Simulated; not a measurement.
# Ta2C: single points about a listed cell, part 2 of 2

A set of self-consistent runs on Ta2C under further strains and shifts, swapped elements, distortions that keep the symmetry, to map its energy surface near the listed cell.

DFT PBEsol, scalar-relativistic, plane waves, PAW.

### Step 7. Substitution of an element, cell strained: Ta → Ir

Input file input.yaml:

```yaml
crystal:
  lattice:
    - [2.9400293003, 0.0, 0.0]
    - [-1.4700146501, 2.5461400619, 0.0]
    - [0.0, 0.0, 4.6822362238]
  atoms:
    - { symbol: Ir, position: [0.3333333333, 0.6666666667, 0.25201] }
    - { symbol: Ir, position: [0.6666666667, 0.3333333333, 0.74799] }
    - { symbol: C, position: [0.0, 0.0, 0.0] }
basis:
  ecutwfc: 420
kpoints:
  mp_grid: { grid: [18, 18, 10] }
hamiltonian:
  xc: pbesol
scf:
  occupations: { method: gaussian, width: 0.1 }
output:
  forces: true
  stress: true
  eigenvalues: true
```

Launch:

```bash
$ dft run input.yaml --threads 1 --pin off --max-ram 1331MiB --backend cpu --events-out ev --progress --plain --runs-dir out
```

Standard output, cut to the lines that bear on the results:

```text
Warning: RAYON_NUM_THREADS=1 ignored (pool sized by the plan → 1); use --threads N
[...]
Pseudopotentials: kind: paw
Pseudopotential: Ir, paw, valence charge 17, recommended cutoff 420 eV (normal), Ir.paw
Pseudopotential: C, paw, valence charge 4, recommended cutoff 420 eV (normal), C.paw
Functional definition: PBEsol
[...]
Crystal: 3 atoms, lattice volume = 35.050 Å³
Basis set: ecut = 420 eV, 687 PW (Γ), exchange–correlation on 40×40×64 points (8 copies of the dense FFT grid, shifted against one another)
Bands: 23, of which v1, the nominal top of the filled ones, is band 19 counted from 1 (18 counted from 0)
Symmetry: 12 space group operations
Space group: P-3m1 (ITA 164), of the structure as read, at distance tolerance 3.3e-5 Å
k-points: 330 of 3240
[...]
SCF iter   1: F=—  HF=-23842.282572 eV  |F-HF|=—  |Δ(HF+E_count)|=         —  Δρ=1.01e-2  dr2=2.03e-2  ethr=1.77e-3  ⟨swp⟩=5.1  Hψ=28733  notcnv=0
[...]
SCF iter   6: F=-23842.278589 eV  HF=-23842.278589 eV  |F-HF|=7.02e-10  |Δ(HF+E_count)|=   3.37e-9  Δρ=3.60e-6  dr2=3.24e-9  ethr=2.63e-10  ⟨swp⟩=4.3  Hψ=26033  notcnv=0
[...]
SCF converged after 6 iterations
Free energy (F): -23842.278589 eV
[...]
E sigma→0 (E₀):  -23842.273426 eV
Entropy (-TS):   -0.010325 eV (-3.442 meV/atom)
Fermi energy:    22.938961 eV
[...]
--- Forces (eV/Å), atoms counted from 1 ---
  atom   1  Ir     0.00000000     0.00000000     1.24836131
  atom   2  Ir    -0.00000000    -0.00000000    -1.24836131
  atom   3  C      0.00000000    -0.00000000     0.00000000
[...]
--- Stress (GPa, compression-positive) ---
        5.158792      -0.000000      -0.000000
       -0.000000       5.158792       0.000000
       -0.000000      -0.000000      13.797997
  P = ⅓ Tr σ = 8.0385 GPa (80.385 kbar)
--- Band table (eV; the first three rows and the last of 330) ---
[... band rows left out ...]
[...]
```

Run time: 7.1 s. Hardware: 1 thread of an x86-64 CPU, shared host; peak memory 0.57 GiB.

### Step 8. A change within the space group

The change: strain xx, yy, zz, yz, xz, xy = +5.2, +5.2, +3.7, +0.0, +0.0, +0.0 %; atoms moved by 0.15 Å root mean square, at most 0.18 Å.

Input file input.yaml:

```yaml
crystal:
  lattice:
    - [3.2661962724, 0.0, 0.0]
    - [-1.6330981362, 2.8286089456, 0.0]
    - [0.0, 0.0, 5.127487704]
  atoms:
    - { symbol: Ta, position: [0.3333333333, 0.6666666667, 0.2891504922] }
    - { symbol: Ta, position: [0.6666666667, 0.3333333333, 0.7108495078] }
    - { symbol: C, position: [0.0, 0.0, 0.0] }
basis:
  ecutwfc: 420
kpoints:
  mp_grid: { grid: [15, 15, 8] }
hamiltonian:
  xc: pbesol
scf:
  occupations: { method: gaussian, width: 0.1 }
output:
  forces: true
  stress: true
  eigenvalues: true
  write_density: true
  write_potential: true
  elf: true
  volumetric_format: npy
```

Launch:

```bash
$ dft run input.yaml --threads 1 --pin off --max-ram 1331MiB --backend cpu --events-out ev --progress --plain --runs-dir out
```

Standard output, cut to the lines that bear on the results:

```text
Warning: RAYON_NUM_THREADS=1 ignored (pool sized by the plan → 1); use --threads N
[...]
[... 4 set-up lines as earlier in the session ...]
[...]
Crystal: 3 atoms, lattice volume = 47.372 Å³
Basis set: ecut = 420 eV, 953 PW (Γ), exchange–correlation on 48×48×72 points (8 copies of the dense FFT grid, shifted against one another)
Bands: 19, of which v1, the nominal top of the filled ones, is band 15 counted from 1 (14 counted from 0)
[... 2 set-up lines as earlier in the session ...]
k-points: 192 of 1800
[...]
SCF iter   1: F=—  HF=-19859.982726 eV  |F-HF|=—  |Δ(HF+E_count)|=         —  Δρ=5.47e-3  dr2=1.42e-2  ethr=1.77e-3  ⟨swp⟩=4.9  Hψ=16363  notcnv=0
[...]
SCF iter   6: F=-19859.980370 eV  HF=-19859.980370 eV  |F-HF|=1.64e-8  |Δ(HF+E_count)|=   1.58e-7  Δρ=6.79e-6  dr2=3.23e-8  ethr=3.33e-10  ⟨swp⟩=9.9  Hψ=24838  notcnv=0
[...]
SCF converged after 6 iterations
Free energy (F): -19859.980370 eV
[...]
E sigma→0 (E₀):  -19859.977853 eV
Entropy (-TS):   -0.005034 eV (-1.678 meV/atom)
Fermi energy:    15.661892 eV
[...]
--- Forces (eV/Å), atoms counted from 1 ---
  atom   1  Ta     0.00000000     0.00000000    -4.07616520
  atom   2  Ta     0.00000000    -0.00000000     4.07616520
  atom   3  C      0.00000000     0.00000000     0.00000000
[...]
--- Stress (GPa, compression-positive) ---
      -30.907268      -0.000000       0.000000
       -0.000000     -30.907268       0.000000
        0.000000       0.000000     -31.110545
  P = ⅓ Tr σ = -30.9750 GPa (-309.750 kbar)
--- Band table (eV; the first three rows and the last of 192) ---
  k-point 0: bands = ["-52.4707", "-52.3953", "-19.2277", "-18.8140", "-18.8140", "-18.6567", "-18.6567", "-18.5268", "3.8978", "10.0582", "12.0142", "13.7467", "13.7467", "15.5774", "15.5774", "16.5026", "16.8832", "16.8832", "16.9203"]
[...]
```

It took 7.9 s on 1 thread of an x86-64 CPU, shared host; peak memory 0.5 GiB.

Density in a lattice plane of the grid's cell (edges 3.27 and 5.13 Å, at 0.000 of the third edge), which holds C.

Values in e/Å³, 12 rows by 8 columns:
```
1.46 1.11 0.51 0.24 0.18 0.24 0.51 1.11
0.60 0.49 0.34 0.29 0.30 0.29 0.34 0.49
0.24 0.24 0.27 0.44 0.62 0.44 0.27 0.24
0.16 0.17 0.24 0.46 0.68 0.46 0.24 0.17
0.14 0.16 0.22 0.33 0.41 0.33 0.22 0.16
0.14 0.16 0.21 0.29 0.33 0.29 0.21 0.16
0.14 0.16 0.22 0.33 0.41 0.33 0.22 0.16
0.16 0.17 0.24 0.46 0.68 0.46 0.24 0.17
0.24 0.24 0.27 0.44 0.62 0.44 0.27 0.24
0.60 0.49 0.34 0.29 0.30 0.29 0.34 0.49
1.46 1.11 0.51 0.24 0.18 0.24 0.51 1.11
1.57 1.48 0.63 0.25 0.16 0.25 0.63 1.48
```
Columns run along the first of these edges and rows up along the second, over one cell in 8 and 12 even steps from the bottom left corner. Atoms in the plane (fractional): C at (0.00, 0.00).

ELF in the same plane.

Ten even steps from '0' (0.01) to '9' (0.77):
```
2489975323579984
8999863212368999
9998632111236899
8875321111123578
5543212232212345
4332112343211233
3332212333212233
4443322333223344
5555444333444555
5555555444555555
5555444333444555
4443322333223344
3332212333212233
4332112343211233
5543212232212345
8875321111123578
9998632111236899
8999863212368999
2489975323579984
0169985323589961
```
Columns run along the first of these edges and rows up along the second, over one cell in 16 and 20 even steps from the bottom left corner. Atoms in the plane (fractional): C at (0.00, 0.00).

Both are smooth fields of the valence electrons: close to the nuclei they are not physical.

Maxima of ELF outside the ion cores: 0.79 in the shell around C, 0.8 Å from C; 0.74 between the atoms, 1.7 Å from Ta.

### Step 9. Changed: preconditioner none, accuracy medium

Changes to input.yaml since step 8:

```diff
@@ -17,9 +17,7 @@
   occupations: { method: gaussian, width: 0.1 }
+  mixing: { preconditioner: none }
 output:
   forces: true
+  eigenvalues: true
   stress: true
-  eigenvalues: true
-  write_density: true
-  write_potential: true
-  elf: true
-  volumetric_format: npy
+accuracy: medium
```

Launch:

```bash
$ dft run input.yaml --threads 1 --pin off --max-ram 1331MiB --backend cpu --events-out ev --progress --plain --runs-dir out
```

Standard output, cut to the lines that bear on the results:

```text
Warning: RAYON_NUM_THREADS=1 ignored (pool sized by the plan → 1); use --threads N
[...]
[... 4 set-up lines as earlier in the session ...]
[...]
Crystal: 3 atoms, lattice volume = 47.372 Å³
Basis set: ecut = 420 eV, 953 PW (Γ), exchange–correlation on 48×48×72 points (8 copies of the dense FFT grid, shifted against one another)
Bands: 19, of which v1, the nominal top of the filled ones, is band 15 counted from 1 (14 counted from 0)
[... 2 set-up lines as earlier in the session ...]
k-points: 192 of 1800
[...]
SCF iter   1: F=—  HF=-19859.982726 eV  |F-HF|=—  |Δ(HF+E_count)|=         —  Δρ=5.47e-3  dr2=1.42e-2  ethr=1.77e-3  ⟨swp⟩=4.9  Hψ=16363  notcnv=0
[...]
SCF iter   7: F=-19859.980370 eV  HF=-19859.980370 eV  |F-HF|=4.02e-9  |Δ(HF+E_count)|=   2.55e-8  Δρ=2.94e-6  dr2=5.32e-9  ethr=3.33e-10  ⟨swp⟩=4.9  Hψ=14237  notcnv=0
[...]
SCF converged after 7 iterations
Free energy (F): -19859.980370 eV
[...]
E sigma→0 (E₀):  -19859.977853 eV
Entropy (-TS):   -0.005034 eV (-1.678 meV/atom)
Fermi energy:    15.661920 eV
[...]
--- Forces (eV/Å), atoms counted from 1 ---
  atom   1  Ta     0.00000000     0.00000000    -4.07635402
  atom   2  Ta     0.00000000    -0.00000000     4.07635402
  atom   3  C      0.00000000    -0.00000000     0.00000000
[...]
--- Stress (GPa, compression-positive) ---
      -30.907172      -0.000000      -0.000000
       -0.000000     -30.907172       0.000000
        0.000000       0.000000     -31.110691
  P = ⅓ Tr σ = -30.9750 GPa (-309.750 kbar)
--- Band table (eV; the first three rows and the last of 192) ---
  k-point 0: bands = ["-52.4707", "-52.3953", "-19.2277", "-18.8140", "-18.8140", "-18.6567", "-18.6567", "-18.5268", "3.8978", "10.0582", "12.0143", "13.7467", "13.7467", "15.5774", "15.5774", "16.5026", "16.8832", "16.8832", "16.9203"]
[...]
```

Wall time 5.9 s (1 thread of an x86-64 CPU, shared host); peak memory 0.52 GiB.

| run | ending | energy change | pressure (GPa) | gap (eV) | force (eV/Å) | cycles | time |
| --- | --- | --- | --- | --- | --- | --- | --- |
| step 8 | converged | 0 | -31.0 | 0.00 | 4.08 | 6 | 7.9 s |
| variant | converged | 0.0 meV/atom | -31.0 | 0.00 | 4.08 | 7 | 5.9 s |

Same state: the changed mixing leaves the energy within 0.5 meV/atom.

### Step 10. Results

The summary covers parts 1 to 2.

| step | case | energy (meV/atom) | pressure (GPa) | largest force (eV/Å) | gap on the mesh (eV) |
| --- | --- | --- | --- | --- | --- |
| 2 | a distortion that keeps the symmetry | +0.0 | -22.2 | 0.01 | 0.00 |
| 4 | a distortion that keeps the symmetry | +469.0 | 11.8 | 5.06 | 0.00 |
| 7 | substitution of an element, cell strained: Ta → Ir | n/a | 8.0 | 1.25 | 0.00 |
| 8 | a change within the space group | +440.6 | -31.0 | 4.08 | 0.00 |

Energies are counted from step 2, with the smearing taken to zero. Other atoms or functionals have another zero of energy (n/a). A gap of 0.00 means none on the mesh at this level.

In words: Among the distorted cells of the listed formula and level the largest force, 5.06 eV/Å, comes in step 4, shared by 2 atoms. The distorted cells of the listed formula and level show no gap on the mesh. Spin-orbit coupling is left out for Ir, Ta.
